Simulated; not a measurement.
# TePd: a listed cell, distorted in several ways, part 2 of 2

Aim: see how energy, forces, stress and gap of TePd answer to moves of single atoms, distortions that keep the symmetry, other functionals. Nothing is relaxed unless a step says so.

DFT PBE, scalar-relativistic, plane waves, PAW.

## Step 7: A distortion that keeps the symmetry

Against the listed cell: strain xx, yy, zz, yz, xz, xy = +3.1, +3.1, +4.6, +0.0, +0.0, +0.0 %.

File input.yaml:

```yaml
crystal:
  lattice:
    - [4.2825571602, 0.0, 0.0]
    - [-2.1412785802, 3.7088032939, 0.0]
    - [0.0, 0.0, 5.935189598]
  atoms:
    - { symbol: Te, position: [0.3333333333, 0.6666666667, 0.25] }
    - { symbol: Te, position: [0.6666666667, 0.3333333333, 0.75] }
    - { symbol: Pd, position: [0.0, 0.0, 0.0] }
    - { symbol: Pd, position: [0.0, 0.0, 0.5] }
basis:
  ecutwfc: 420
kpoints:
  mp_grid: { grid: [12, 12, 8] }
hamiltonian:
  xc: pbe
scf:
  occupations: { method: gaussian, width: 0.1 }
output:
  forces: true
  stress: true
  eigenvalues: true
  write_density: true
  write_potential: true
  elf: true
  volumetric_format: npy
```

On the command line:

```bash
$ dft run input.yaml --threads 1 --pin off --max-ram 1331MiB --backend cpu --events-out ev --progress --plain --runs-dir out
```

Standard output:

```text
Warning: RAYON_NUM_THREADS=1 ignored (pool sized by the plan → 1); use --threads N
Engine: dft, x86_64-unknown-linux-gnu
Pseudopotentials: kind: paw
Pseudopotential: Te, paw, valence charge 16, recommended cutoff 420 eV (normal), Te.paw
Pseudopotential: Pd, paw, valence charge 18, recommended cutoff 420 eV (normal), Pd.paw
Functional definition: PBE
  parameter kappa = 0.804
  parameter beta = 0.06672455060314922
  exchange = pbe_x(kappa = kappa, mu = beta*pi^2/3)
  correlation = pbe_c(beta = beta)
Crystal: 4 atoms, lattice volume = 94.270 Å³
Basis set: ecut = 420 eV, 1837 PW (Γ), exchange–correlation on 60×60×80 points (8 copies of the dense FFT grid, shifted against one another)
Bands: 41, of which v1, the nominal top of the filled ones, is band 34 counted from 1 (33 counted from 0)
Symmetry: 24 space group operations
Space group: P63/mmc (ITA 194), of the structure as read, at distance tolerance 4.6e-5 Å
k-points: 95 of 1152
Non-local potential: Te, projectors of the file, l = 0: 2, l = 1: 2, l = 2: 2, l = 3: 2
Non-local potential: Pd, projectors of the file, l = 0: 2, l = 1: 2, l = 2: 2, l = 3: 1
PAW form: soft (Blöchl's): semilocal exchange-correlation on the pseudo side does not see the compensation charge
PAW one-centre angular grid: Te, 590 points (default); XC on 64 Gauss nodes
PAW one-centre angular grid: Pd, 590 points (default); XC on 64 Gauss nodes
Initial density: superposition of atomic densities (neutral atoms: chi_scale 0, normalization atom), corrected by the library's trained network
Initial wavefunctions: pseudopotential atomic-orbital guess
Functional: x = pbe(κ = 0.804, μ = 0.2195149727645171), c = pbe(β = 0.06672455060314922)
SCF iter   1: F=—  HF=-27906.914062 eV  |F-HF|=—  |Δ(HF+E_count)|=         —  Δρ=2.39e-3  dr2=3.80e-3  ethr=1.77e-3  ⟨swp⟩=6.8  Hψ=15815  notcnv=0  defer=39
preconditioner: auto → LDOS  [metal: Δε(μ)=0.007 eV  Ē_g=8.060 eV  σ=0.100 eV  W_gap=0.04  n_scr=22 (ndim 8)  ℏωp=21.6 eV  f_vac=0.030  D(μ)=2.62/eV (n_scr^D=22)  β→1.0]
SCF iter   2: F=—  HF=-27906.914625 eV  |F-HF|=—  |Δ(HF+E_count)|=   5.63e-4  Δρ=6.11e-4  dr2=2.11e-4  ethr=5.59e-6  ⟨swp⟩=2.8  Hψ=8049  notcnv=0  defer=47
SCF iter   3: F=—  HF=-27906.914625 eV  |F-HF|=—  |Δ(HF+E_count)|=   1.15e-7  Δρ=2.93e-4  dr2=7.35e-5  ethr=3.10e-7  ⟨swp⟩=2.0  Hψ=6937  notcnv=0  defer=47
SCF iter   4: F=—  HF=-27906.914551 eV  |F-HF|=—  |Δ(HF+E_count)|=   7.35e-5  Δρ=5.77e-5  dr2=3.03e-6  ethr=1.08e-7  ⟨swp⟩=2.1  Hψ=5062  notcnv=0  defer=47
iter 5 did not close the SCF: its close was put off for the readings that it lacked (scf_convergence_deferred on its scf_iter line)
SCF iter   5: F=-27906.914550 eV  HF=-27906.914550 eV  |F-HF|=3.95e-8  |Δ(HF+E_count)|=   6.33e-7  Δρ=1.08e-5  dr2=9.82e-8  ethr=4.46e-9  ⟨swp⟩=2.0  Hψ=5222  notcnv=0  defer=47
SCF iter   6: F=-27906.914550 eV  HF=-27906.914550 eV  |F-HF|=5.09e-11  |Δ(HF+E_count)|=   4.57e-9  Δρ=1.35e-6  dr2=2.01e-9  ethr=1.44e-10  ⟨swp⟩=11.5  Hψ=28629  notcnv=0
SCF 1 converged in 6 iterations: F = -27906.914550 eV  dr2 = 2.01e-9
SCF converged after 6 iterations
Free energy (F): -27906.914550 eV
Harris-Foulkes:  -27906.914550 eV  (|F-HF|=5.09e-11)
Internal energy: -27906.901396 eV  (E = F + TS)
E sigma→0 (E₀):  -27906.907973 eV
Entropy (-TS):   -0.013154 eV (-3.289 meV/atom)
Fermi energy:    12.777128 eV
--- Per-component energies (eV) ---
  E_band       = -941.884709
  E_kinetic    = 1385.996652
  E_local      = -6984.734088  (includes V_loc(G=0)·N_el)
  E_nonlocal   = -184.386531
  E_hartree    = 3445.771346
  E_xc         = -583.840581
  E_vxc        = -628.736259  (∫ρ·V_xc dr)
  E_paw        = -16827.066461  (= ΣΔE_a)
  E_vpaw       = -1421.568037  (= ΣTr[D̂ρ^β])
  E_aug_tail   = 0.000011  (compensation charges beyond the density's cutoff)
  E_ewald      = -8158.641744
  E_smearing   = -0.013154  (= −TS)
  E_closure    = -0.000000  (closes the sum)
  Σ components = -27906.914550   (vs F -27906.914550, Δ=0.00e0)
--- Forces (eV/Å), atoms counted from 1 ---
  atom   1  Te    -0.00000000    -0.00000000    -0.00000000
  atom   2  Te     0.00000000     0.00000000     0.00000000
  atom   3  Pd     0.00000000     0.00000000     0.00000000
  atom   4  Pd     0.00000000     0.00000000    -0.00000000
  max |Σ_I F_I| component: 5.78e-19 eV/Å
--- Stress (GPa, compression-positive) ---
       -5.079304      -0.000000      -0.000000
       -0.000000      -5.079304      -0.000000
       -0.000000      -0.000000      -5.943425
  P = ⅓ Tr σ = -5.3673 GPa (-53.673 kbar)
--- Band table (eV; the first three rows and the last of 95) ---
  k-point 0: bands = ["-71.4857", "-71.4794", "-37.2522", "-37.2497", "-37.2497", "-37.2409", "-37.2409", "-37.1565", "-24.5804", "-24.5804", "-24.5793", "-24.5793", "-24.5742", "-24.5742", "-24.5739", "-24.5739", "-24.5732", "-24.5732", "0.0969", "1.9417", "7.0544", "8.1110", "8.1110", "9.0479", "9.7365", "9.7365", "10.0538", "10.0538", "10.9009", "10.9009", "11.8518", "11.8518", "12.4549", "13.1197", "14.3465", "14.3465", "15.4374", "15.4514", "18.1423", "18.1423", "20.7433"]
  k-point 1: bands = ["-71.4855", "-71.4796", "-37.2494", "-37.2494", "-37.2486", "-37.2413", "-37.2413", "-37.1601", "-24.5802", "-24.5802", "-24.5794", "-24.5793", "-24.5747", "-24.5747", "-24.5736", "-24.5736", "-24.5732", "-24.5732", "0.1469", "1.8332", "7.2336", "8.1583", "8.1583", "9.1025", "9.7686", "9.7686", "9.9180", "9.9180", "10.7838", "10.7838", "12.0855", "12.0855", "12.2827", "12.7240", "14.2981", "14.2981", "15.6124", "15.8109", "18.1639", "18.1639", "20.3797"]
  k-point 2: bands = ["-71.4848", "-71.4803", "-37.2484", "-37.2484", "-37.2422", "-37.2422", "-37.2383", "-37.1706", "-24.5796", "-24.5796", "-24.5793", "-24.5793", "-24.5755", "-24.5755", "-24.5734", "-24.5734", "-24.5732", "-24.5732", "0.2945", "1.5549", "7.7150", "8.2985", "8.2985", "9.2356", "9.5875", "9.5875", "9.8617", "9.8617", "10.5891", "10.5891", "11.8711", "11.9568", "12.5561", "12.5561", "14.1486", "14.1486", "16.0494", "16.4660", "18.2429", "18.2429", "19.7403"]
  k-point 94: bands = ["-71.4825", "-71.4825", "-37.2462", "-37.2462", "-37.2460", "-37.2460", "-37.2044", "-37.2044", "-24.5804", "-24.5804", "-24.5775", "-24.5775", "-24.5754", "-24.5754", "-24.5730", "-24.5730", "-24.5728", "-24.5728", "1.5106", "1.5106", "7.8383", "7.8383", "8.3261", "8.3261", "9.0149", "9.0149", "10.2691", "10.2691", "10.2869", "10.2869", "10.7644", "10.7644", "11.1178", "11.1178", "14.5420", "14.5420", "17.9178", "17.9178", "17.9657", "17.9657", "20.6941"]
```

Wall time 38 s (1 thread of an x86-64 CPU, shared host).

The SCF converged, but the job hit its time limit in the analysis after it, so its record is incomplete and it isn't used below.

## Step 8: Summary of results

What follows sums up all 2 parts.

```
step                                  case  energy (meV/atom)  pressure (GPa)  largest force (eV/Å)  gap on the mesh (eV)
   2   functional and cell changed: r2SCAN                n/a            -2.7                  0.00                  0.00
   3  a distortion that keeps the symmetry               +0.0            23.5                  0.00                  0.00
   5                        one atom moved             -181.6             5.0                  0.54                  0.00
   6  a distortion that keeps the symmetry             -119.6            -7.3                  0.00                  0.00
   7  a distortion that keeps the symmetry            timeout
```

Energies are counted from step 3, with the smearing taken to zero. Other atoms or functionals have another zero of energy (n/a). A gap of 0.00 means none on the mesh at this level.

In words: Among the distorted cells of the listed formula and level the largest force, 0.54 eV/Å, acts on Pd4 in step 5. The distorted cells of the listed formula and level show no gap on the mesh. Spin-orbit coupling is left out for Te.
